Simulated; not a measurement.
# H2 (hydrogen): B2PLYP/cc-pVTZ

What is the vertical singlet–triplet gap of H2 (hydrogen) at B2PLYP/cc-pVTZ? 

Program for the calculation: unnamed code.

23 further runs of the same task are left out: 23 set aside as unsound or not needed.

**Experimental background.**

H₂ is two protons held by a single σ bond made of one electron pair, and its light nuclei make zero-point motion and isotopic mass matter in almost every measured energy. Coulomb explosion imaging of a supersonic jet gives an equilibrium distance of 1.34 a.u., from a Morse fit to the measured potential [9]. This is unusually short against the accepted value of about 1.4 a.u. and is a poor test of a calculated bond length.

The strength of the bond has been measured very precisely in D₂. Laser spectroscopy of a supersonic beam gives an adiabatic ionization energy of 124745.39374 ± 0.00003 cm⁻¹ between rovibrational ground levels, and a thermochemical cycle then gives D₀ = 36748.36228 ± 0.00003 cm⁻¹ for the centroid of the N = 0 level [5]. The static well depth of D₂ is greater than D₀ by the zero-point energy, roughly 0.19 eV. The static adiabatic ionization energy lies above the measured one by roughly 0.09 eV, because the ion is more weakly bound and has less zero-point energy.

Rotation of H₂ appears in the Raman spectrum of para-enriched gas at about 3 bar and room temperature, with lines at 355 (J = 0→2), 586 (1→3), 812 (2→4) and 1032 cm⁻¹ (3→5) [6]. High in the ground-state well, the v = 11 levels of H₂ with J = 1, 3, 4 and 5 lie at 32937.7554 ± 0.0016, 33186.4791 ± 0.0016, 33380.1025 ± 0.0033 and 33615.5371 ± 0.0018 cm⁻¹ above v = 0, J = 0; they were extracted from two-photon EF–X transitions using known EF level energies [7]. They test the anharmonic part of the potential, not a harmonic frequency.

Electronic excitation weakens the bond. In VUV absorption of D₂, the B state has its v = 0 and v = 1 levels (J = 0) at 90633.47 and 91575.79 cm⁻¹ above the ground level, each ± 0.03 cm⁻¹ [4], a much smaller vibrational spacing than in the ground state. The C ¹Πᵤ⁻ level with v = 0, J = 1 lies at 99424.672 ± 0.006 cm⁻¹, an earlier laser value quoted in [4]. The Q(1) line of the D–X (0,0) band of D₂ is at 113162.66 ± 0.06 cm⁻¹ [8].

Electron energy loss shows broader envelopes. Fits averaged over beam energies of 14–25 keV put the main excitation peak at 12.67 ± 0.02 eV in H₂ and 12.80 ± 0.04 eV in D₂, for gas at about 30 K [2]. A fit with three excitation peaks at 18.6 keV, on gas with 96 % D₂, gives 11.793 ± 0.020, 12.730 ± 0.005 and 14.875 ± 0.011 eV [3]. The two D₂ values near 12.8 eV are not the same quantity: the first is the only excitation peak in its fit, the second is one of three.

The closed shell interacts only weakly with rare gases. At room temperature, the second virial coefficient of the deuteron shielding of dilute D₂, after subtraction of an estimated bulk susceptibility term, is −0.55 ± 0.20 in He, 0.27 ± 0.09 in Ne and −3.78 ± 0.62 ppm mL/mol in Ar [1]. The Ne value is a small difference of two large terms and is opposite in sign to the calculated −0.38 ppm mL/mol, so its sign is not secure.

Sources

[1] "Weak intermolecular interactions in gas-phase NMR" (2011, arXiv:1107.5261)
[2] "Electron scattering on hydrogen and deuterium molecules at 14-25 keV by the "Troitsk nu-mass" experiment" (2016, arXiv:1603.04243)
[3] "Precision measurement of the electron energy-loss function in tritium and deuterium gas for the KATRIN experiment" (2021, arXiv:2105.06930)
[4] "VUV Fourier-transform absorption study of the Lyman and Werner bands in D2" (2012, arXiv:1204.3024)
[5] "Improved Ionization and Dissociation Energies of the Deuterium Molecule" (2022, arXiv:2202.00532)
[6] "Reconversion of Parahydrogen Gas in Surfactant-Coated Glass NMR Tubes" (2023, doi:10.3390/molecules28052329)
[7] "Precision measurements and test of molecular theory in highly excited vibrational states of H2 (v = 11)" (2016, doi:10.1007/s00340-016-6570-1)
[8] "VUV Spectroscopic Study of the D^1\Pi State of Molecular Deuterium" (2013, arXiv:1301.0415)
[9] "Determination of the He-He, Ne-Ne, Ar-Ar, and H$_{2}$ interaction potential by wave function imaging" (2018, arXiv:1802.02787)

The runs below aren't set against these values.

### 1 The structure to begin with

H2: 2 atoms, total charge 0, spin state singlet. SMILES: `[H][H]`. The shape is that of a PBE0-D4/def2-TZVP optimisation.

Bond lengths: H1–H2 0.746 Å.

### 2 A single-point energy at B2PLYP/cc-pVTZ

input.yaml

```yaml
crystal:
  periodic: [false, false, false]
  atoms:
    - {symbol: H, position_ang: [0.319300, -0.099200, 0.165500]}
    - {symbol: H, position_ang: [-0.319300, 0.099200, -0.165500]}
basis:
  gaussian:
    orbitals: cc-pVTZ
correlation:
  frozen_orbitals: {H: 0}
accuracy: high
hamiltonian:
  xc: {name: B2PLYP}
```

Run with:

```console
$ dft run input.yaml --threads 1 --pin off --max-ram 2610MiB --events-out events.jsonl --progress --plain --runs-dir runs
```

Standard output:

```text
Warning: RAYON_NUM_THREADS=1 ignored (pool sized by the plan → 1); use --threads N
Functional definition: B2PLYP
  name "B2PLYP"
  parameter a = 0.53
  parameter c = 0.27
  exchange = (1 - a)*b88_x + a*exact_x
  correlation = (1 - c)*lyp_c + c*(mp2_os + mp2_ss)
315 factors; integrals over basis functions are off by at most 2.9e-9 eV
mean field evaluation 1: about -31.5478 eV, gradient 2.6e0 eV
mean field evaluation 2: about -31.5447 eV, gradient 2.6e0 eV
mean field evaluation 4: about -31.5584 eV, gradient 1.5e-2 eV
mean field evaluation 8: about -31.5584 eV, gradient 3.4e-5 eV
mean field -31.55843469 eV, -1.1597510838 hartree, gradient 9.6e-8 eV, S^2 0.000000; 0 other end points of the search recorded, 0 dependent functions left out
reference -31.55845016 eV, -1.1597516521 hartree; 1, 1 occupied and 27, 27 virtual orbitals, 315 factors
second order -1.02366428 eV of doubles, -0.00000000 eV of singles
Total energy: -31.83483951 eV, -1.1699087736 hartree
```

It took 0.32 s on 1 thread of Arm Neoverse V1, shared host.

### 3 The triplet, same level

run.yaml

```yaml
crystal:
  periodic: [false, false, false]
  atoms:
    - {symbol: H, position_ang: [0.319300, -0.099200, 0.165500]}
    - {symbol: H, position_ang: [-0.319300, 0.099200, -0.165500]}
basis:
  gaussian: {orbitals: cc-pVTZ}
magnetization: {spin_polarized: true, initial_magnetization: 2}
hamiltonian: {xc: {name: B2PLYP}}
correlation: {frozen_orbitals: {H: 0}}
accuracy: high
```

Run with:

```console
$ dft run run.yaml --threads 1 --pin off --max-ram 2610MiB --events-out events.jsonl --progress --plain --runs-dir runs
```

Standard output, cut to the lines that bear on the results:

```text
Warning: RAYON_NUM_THREADS=1 ignored (pool sized by the plan → 1); use --threads N
[... 6 set-up lines as earlier in the session ...]
315 factors; integrals over basis functions are off by at most 2.9e-9 eV
mean field evaluation 1: about -21.0262 eV, gradient 4.4e0 eV
mean field evaluation 2: about -21.0158 eV, gradient 4.4e0 eV
mean field evaluation 4: about -21.1902 eV, gradient 7.4e-2 eV
mean field evaluation 8: about -21.1902 eV, gradient 1.4e-3 eV
mean field evaluation 16: about -21.1902 eV, gradient 9.0e-9 eV
mean field -21.19020545 eV, -0.7787256871 hartree, gradient 9.0e-9 eV, S^2 2.000000; 0 other end points of the search recorded, 0 dependent functions left out
reference -21.19022280 eV, -0.7787263246 hartree; 2, 0 occupied and 26, 28 virtual orbitals, 315 factors
second order -0.12508369 eV of doubles, -0.00000000 eV of singles
Total energy: -21.22399539 eV, -0.7799674446 hartree
```

It took 0.4 s on 1 thread of Arm Neoverse V1, shared host.

### 4 What came out

At B2PLYP/cc-pVTZ:

```
                                        quantity        value
                           singlet: total energy  -1.16991 Eh
                           triplet: total energy  -0.77997 Eh
                                   triplet: ⟨S²⟩        2.000
vertical energy of the triplet above the singlet    10.611 eV
```

What this shows: At this shape the triplet lies 10.61 eV (245 kcal/mol) above the singlet.
